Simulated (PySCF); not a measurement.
# BLYP/cc-pVDZ run of AsF3 (SMILES F[As](F)F)

Aim: the energy change on altering one bond length of AsF3 at BLYP/cc-pVDZ, from 2 runs. Input form: a Python script.

The calculation is run with PySCF 2.14.0.

3 further runs of the same task are left out: 3 set aside as unsound or not needed.

**What was measured.**

From NIST CCCBDB, for the gas: dipole moment 2.59 D.

How close the calculation comes is told below.

## Step 1: The system as given

AsF3: 4 atoms, total charge 0, spin state singlet. SMILES: `F[As](F)F`. Geometry: relaxed at PBE0-D4/def2-TZVP.

Bond lengths: F1–As2 1.715 Å, As2–F3 1.715 Å, As2–F4 1.715 Å. Angles: F1–As2–F3 95.9°, F1–As2–F4 95.9°, F3–As2–F4 95.9°.

## Step 2: A single-point energy at BLYP/cc-pVDZ

input.xyz reads:

```xyz
4

F     -0.445870     0.395590     1.362650
As    -0.461950    -0.457240    -0.125630
F      1.203970    -0.865930    -0.112740
F     -0.296160     0.927580    -1.124280
```

calc.py reads:

```python
# arsenic trifluoride
from pyscf import gto, dft

mol = gto.Mole()
mol.atom = 'input.xyz'
mol.basis = 'cc-pvdz'
mol.max_memory = 1860
mol.charge = 0
mol.verbose = 3
mol.spin = 0
mol.build()

mf = dft.RKS(mol, xc='blyp')
mf.grids.level = 5
mf.conv_tol = 1e-10
mf.kernel()
if not mf.converged:
    mf = mf.newton().run(mf.mo_coeff, mf.mo_occ)

energy = mf.e_tot
print('E(%s) = %.9f' % ('BLYP', energy))
```

On the command line:

```console
$ OMP_NUM_THREADS=1 python calc.py
```

Standard output:

```text
converged SCF energy = -2535.47826913815
E(BLYP) = -2535.478269138
```

It took 13 s on 1 thread of Intel Xeon Platinum 8488C (Sapphire Rapids), shared host; peak memory 0.36 GiB.

## Step 3: The distorted shape, same level

run.py reads:

```python
from pyscf import gto, dft

mol = gto.M(
    atom='''
F     -0.838014     0.989304     2.996909
As    -0.872959    -0.864058    -0.237406
F      2.275174    -1.636371    -0.213048
F     -0.559661     1.752872    -2.124581
''',
    basis='cc-pvdz',
    verbose=3,
    charge=0,
    max_memory=1860,
    spin=0,
    unit='bohr',
)

mf = dft.RKS(mol, xc='blyp')
mf.grids.level = 5
mf.conv_tol = 1e-10
mf.kernel()
if not mf.converged:
    mf = mf.newton().run(mf.mo_coeff, mf.mo_occ)

etot = mf.e_tot
print('E(%s) = %.9f' % ('BLYP', etot))
```

On the command line:

```console
$ OMP_NUM_THREADS=1 python run.py
```

Standard output:

```text
converged SCF energy = -2535.46860004599
E(BLYP) = -2535.468600046
```

It took 9.9 s on 1 thread of Intel Xeon Platinum 8488C (Sapphire Rapids), shared host; peak memory 0.36 GiB.

## Step 4: Outcome

At BLYP/cc-pVDZ:

| quantity | value |
| --- | --- |
| first shape: total energy | -2535.47827 Eh |
| first shape: dipole moment | 2.23 D |
| first shape: HOMO energy | -7.86 eV |
| first shape: LUMO energy | -1.26 eV |
| first shape: HOMO–LUMO gap | 6.60 eV |
| distorted shape: total energy | -2535.46860 Eh |
| distorted shape: dipole moment | 2.93 D |
| distorted shape: HOMO energy | -7.81 eV |
| distorted shape: LUMO energy | -2.38 eV |
| distorted shape: HOMO–LUMO gap | 5.43 eV |
| energy change with the F1–As2 bond stretched from 1.715 to 1.973 Å | 0.263 eV |

With the F1–As2 bond stretched from 1.715 to 1.973 Å the energy rises by 0.26 eV (6.1 kcal/mol). The first shape isn't relaxed at this level, so the change isn't measured from a minimum. Mulliken charges (first shape) run from -0.30 on F1 to +0.91 on As2. The measured dipole moment is 2.59 D (NIST CCCBDB); the computed value is 0.36 D (14 %) too low.
